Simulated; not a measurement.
# CH7BGaN: one molecule under many settings, part 2 of 2

Gaussian basis; the settings change from run to run.

## Step 8: PBE0/aug-pcseg-2

Options: atoms shaken by 0.03 Å, D3(BJ) with three-body dispersion.

Contents of in.yaml:

```yaml
crystal:
  periodic: [false, false, false]
  atoms:
    - {symbol: B, position_ang: [0.550005, 1.450030, 1.083598]}
    - {symbol: N, position_ang: [1.084732, 0.216252, 1.019276]}
    - {symbol: Ga, position_ang: [0.401957, -1.101720, -0.088354]}
    - {symbol: C, position_ang: [-1.127941, -0.606382, -1.249297]}
    - {symbol: H, position_ang: [-0.375346, 1.838357, 0.444490]}
    - {symbol: H, position_ang: [1.048207, 2.250611, 1.843609]}
    - {symbol: H, position_ang: [1.873715, -0.050023, 1.557742]}
    - {symbol: H, position_ang: [1.091005, -2.508750, -0.124273]}
    - {symbol: H, position_ang: [-2.001326, -0.225064, -0.637657]}
    - {symbol: H, position_ang: [-0.968940, 0.195328, -1.971901]}
    - {symbol: H, position_ang: [-1.531089, -1.498081, -1.928248]}
basis:
  gaussian: {orbitals: aug-pcseg-2}
hamiltonian: {xc: {name: PBE0}, dispersion: d3bjatm}
output: {forces: true}
```

On the command line:

```
$ dft run in.yaml --threads 4 --pin off --events-out ev --progress --plain --max-ram 10444MiB
```

What it wrote:

```text
Functional definition: PBE0
  name "PBE0"
  cite "Adamo & Barone, J. Chem. Phys. 110, 6158 (1999) doi:10.1063/1.478522"
  cite "Perdew, Burke & Ernzerhof, Phys. Rev. Lett. 77, 3865 (1996) doi:10.1103/PhysRevLett.77.3865"
  parent pbe
  parameter a = 0.25
  parameter kappa = 0.804
  parameter beta = 0.06672455060314922
  exchange = (1 - a)*pbe_x(kappa = kappa, mu = beta*pi^2/3) + a*exact_x
  correlation = pbe_c(beta = beta)
1487 factors; their error is unknown
mean field evaluation 1: about -55673.0118 eV, gradient 8.3e1 eV
mean field evaluation 2: about -55650.7318 eV, gradient 1.2e2 eV
mean field evaluation 4: about -55687.1343 eV, gradient 1.1e1 eV
mean field evaluation 8: about -55687.5668 eV, gradient 4.5e-1 eV
mean field evaluation 16: about -55687.5670 eV, gradient 1.7e-5 eV
mean field -55687.56703191 eV, -2046.4803420339 hartree, gradient 1.7e-5 eV, S^2 0.000000; 0 other end points of the search recorded, 0 dependent functions left out
the calculation of the forces begins
reference -55687.56708551 eV, -2046.4803440039 hartree; 28, 28 occupied and 330, 330 virtual orbitals, 1487 factors
Total energy: -55687.73395466 eV, -2046.4864763318 hartree
Atom 0 at     0.550005     1.450030     1.083598 Å, force    -0.085314     2.543974     0.932740 eV/Å
Atom 1 at     1.084732     0.216252     1.019276 Å, force    -0.076621    -2.156920    -0.918256 eV/Å
Atom 2 at     0.401957    -1.101720    -0.088354 Å, force    -0.471868    -0.095786    -0.862285 eV/Å
Atom 3 at    -1.127941    -0.606382    -1.249297 Å, force    -1.865450    -1.340365    -0.838764 eV/Å
Atom 4 at    -0.375346     1.838357     0.444490 Å, force    -0.232888    -0.303626    -0.270596 eV/Å
Atom 5 at     1.048207     2.250611     1.843609 Å, force    -0.073249    -0.019629    -0.080149 eV/Å
Atom 6 at     1.873715    -0.050023     1.557742 Å, force     0.580572     0.107092     0.591876 eV/Å
Atom 7 at     1.091005    -2.508750    -0.124273 Å, force     0.017597     0.073898     0.145587 eV/Å
Atom 8 at    -2.001326    -0.225064    -0.637657 Å, force     0.873425    -0.583798    -0.497894 eV/Å
Atom 9 at    -0.968940     0.195328    -1.971901 Å, force     0.457837     0.119547     0.125762 eV/Å
Atom 10 at    -1.531089    -1.498081    -1.928248 Å, force     0.875957     1.655612     1.671979 eV/Å
Dipole moment:     0.063655    -0.317545    -0.057668 e Å
```

Wall time 7.5 s (4 threads of AMD EPYC 7B13, shared host); peak memory 1.4 GiB.

Largest force 2.711 eV/Å, dipole 1.58 D.

## Step 9: RPA/cc-pVDZ

Options: charge +1, multiplicity 2, atoms shaken by 0.15 Å, correlated electrons set to all.

Contents of in.yaml:

```yaml
crystal:
  periodic: [false, false, false]
  atoms:
    - {symbol: B, position_ang: [0.480275, 1.487742, 1.043928]}
    - {symbol: N, position_ang: [1.004124, 0.000759, 1.020672]}
    - {symbol: Ga, position_ang: [0.432553, -1.345316, -0.108837]}
    - {symbol: C, position_ang: [-1.145318, -0.331391, -1.150986]}
    - {symbol: H, position_ang: [-0.359280, 1.731534, 0.527212]}
    - {symbol: H, position_ang: [0.938221, 2.255325, 1.672515]}
    - {symbol: H, position_ang: [1.815081, -0.097784, 1.267349]}
    - {symbol: H, position_ang: [1.122573, -2.579861, 0.092284]}
    - {symbol: H, position_ang: [-1.928608, -0.268765, -0.698306]}
    - {symbol: H, position_ang: [-0.848163, 0.235338, -1.899134]}
    - {symbol: H, position_ang: [-1.484469, -1.578390, -1.916815]}
basis:
  gaussian: {orbitals: cc-pVDZ}
total_charge: 1
magnetization: {spin_polarized: true, initial_magnetization: 1}
hamiltonian: {xc: {name: PBE0}}
correlation: {method: rpa, electrons: all}
```

The command is unchanged.

What it wrote:

```text
Functional definition: PBE0
  name "PBE0"
  cite "Adamo & Barone, J. Chem. Phys. 110, 6158 (1999) doi:10.1063/1.478522"
  cite "Perdew, Burke & Ernzerhof, Phys. Rev. Lett. 77, 3865 (1996) doi:10.1103/PhysRevLett.77.3865"
  parent pbe
  parameter a = 0.25
  parameter kappa = 0.804
  parameter beta = 0.06672455060314922
  exchange = (1 - a)*pbe_x(kappa = kappa, mu = beta*pi^2/3) + a*exact_x
  correlation = pbe_c(beta = beta)
1022 factors; integrals over basis functions are off by at most 1.0e-3 eV
mean field evaluation 1: about -55644.6494 eV, gradient 6.7e1 eV
mean field evaluation 2: about -55644.8978 eV, gradient 6.7e1 eV
mean field evaluation 4: about -55665.0555 eV, gradient 2.5e1 eV
mean field evaluation 8: about -55669.8476 eV, gradient 8.0e-1 eV
mean field evaluation 16: about -55669.8798 eV, gradient 3.0e-2 eV
mean field evaluation 32: about -55669.0322 eV, gradient 7.5e0 eV
mean field evaluation 64: about -55625.9855 eV, gradient 5.3e1 eV
mean field -55669.87985021 eV, -2045.8303500955 hartree, gradient 5.9e-6 eV, S^2 0.766883; 3 other end points of the search recorded, 0 dependent functions left out
reference -55614.48799056 eV, -2043.7947367993 hartree; 28, 27 occupied and 76, 77 virtual orbitals, 1022 factors
Total energy: -55635.46127166 eV, -2044.5654906636 hartree
```

It took 5.5 s on 4 threads of AMD EPYC 7B13, shared host.

⟨S²⟩ 0.767.

## Step 10: r2SCAN/def2-mTZVPP

This run has D3(BJ) dispersion.

Contents of in.yaml:

```yaml
crystal:
  periodic: [false, false, false]
  atoms:
    - {symbol: B, position_ang: [0.556075, 1.502333, 1.106807]}
    - {symbol: N, position_ang: [1.045123, 0.200074, 0.979346]}
    - {symbol: Ga, position_ang: [0.361165, -1.109862, -0.156246]}
    - {symbol: C, position_ang: [-1.174520, -0.627685, -1.264884]}
    - {symbol: H, position_ang: [-0.387830, 1.838960, 0.443235]}
    - {symbol: H, position_ang: [1.069170, 2.277463, 1.867640]}
    - {symbol: H, position_ang: [1.839432, -0.047174, 1.552907]}
    - {symbol: H, position_ang: [1.115371, -2.483028, -0.093954]}
    - {symbol: H, position_ang: [-1.991042, -0.264037, -0.637359]}
    - {symbol: H, position_ang: [-0.903192, 0.185446, -1.942304]}
    - {symbol: H, position_ang: [-1.529762, -1.472480, -1.855178]}
basis:
  gaussian: {orbitals: def2-mTZVPP}
hamiltonian: {xc: {name: r2SCAN}, dispersion: d3bj}
```

The command is unchanged.

What it wrote:

```text
Warning: the engine holds no damping parameters fitted to this dispersion correction and functional, so the run takes those fitted to r2scan beside the three-body term, which d3bj leaves out (hamiltonian.dispersion, under Limitations)
Functional definition: r2SCAN
  name "r2SCAN"
  cite "Furness, Kaplan, Ning, Perdew & Sun, J. Phys. Chem. Lett. 11, 8208 (2020) doi:10.1021/acs.jpclett.0c02405"
  cite "Furness, Kaplan, Ning, Perdew & Sun, J. Phys. Chem. Lett. 11, 9248 (2020) doi:10.1021/acs.jpclett.0c03077"
  parent r2scan
  parameter k0 = 0.174
  parameter k1 = 0.065
  parameter a1 = 4.9479
  exchange = r2scan_x(k0 = k0, k1 = k1, a1 = a1)
  correlation = r2scan_c
1293 factors; their error is unknown
mean field evaluation 1: about -55680.7877 eV, gradient 8.6e1 eV
mean field evaluation 2: about -55639.2859 eV, gradient 1.5e2 eV
mean field evaluation 4: about -55694.8747 eV, gradient 1.5e1 eV
mean field evaluation 8: about -55695.3923 eV, gradient 3.1e-1 eV
mean field evaluation 16: about -55695.3698 eV, gradient 6.9e-4 eV
mean field -55695.36980956 eV, -2046.7670888237 hartree, gradient 3.3e-5 eV, S^2 0.000000; 0 other end points of the search recorded, 0 dependent functions left out
reference -55695.36982486 eV, -2046.7670893861 hartree; 28, 28 occupied and 105, 105 virtual orbitals, 1293 factors
Total energy: -55695.42366752 eV, -2046.7690680674 hartree
```

Wall time 1.6 s (4 threads of AMD EPYC 7B13, shared host).

## Step 11: All runs side by side

| level | charge | multiplicity | geometry | functions | energy (eV) | time |
| --- | --- | --- | --- | --- | --- | --- |
| PBE0/x2c-TZVPPall | 0 | 1 | scaled | 239 | -56204.033 | 3.4 s |
| PBE/aug-cc-pVDZ | 0 | 1 | relaxed | 168 | -55683.369 | 1.7 s |
| B3LYP5/x2c-TZVPPall | 1 | 2 | scaled | 239 | -56202.274 | 18 s |
| r2SCAN/cc-pVDZ | 0 | 1 | relaxed | 104 | -55693.413 | 1 s |
| r2SCAN0/aug-cc-pVTZ | 0 | 1 | relaxed | 358 | -55695.679 | 7.5 s |
| wB97X/cc-pVDZ | 0 | 1 | shaken | 104 | -55695.933 | 11 s |
| PBE0/aug-pcseg-2 | 0 | 1 | shaken | 358 | -55687.734 | 7.5 s |
| RPA/cc-pVDZ | 1 | 2 | shaken | 104 | -55635.461 | 5.5 s |
| r2SCAN/def2-mTZVPP | 0 | 1 | relaxed | 133 | -55695.424 | 1.6 s |

## Step 12: What came out

This closing draws on all 2 parts.

| quantity | value |
| --- | --- |
| runs | 9 |
| quickest | r2SCAN/cc-pVDZ, 1 s |
| slowest | B3LYP5/x2c-TZVPPall, 18 s |
| spread of total energies, same state and geometry | 12.3 eV |

**Reading.** B3LYP5/x2c-TZVPPall took 18 times as long as r2SCAN/cc-pVDZ. The jobs differ in tasks and options as well as level. At the PBE0-D4/def2-TZVP geometry and in the same state, the sound runs without point charges leave forces up to 0.66 eV/Å (r2SCAN/cc-pVDZ), against 4.7 eV/Å where the atoms were moved.
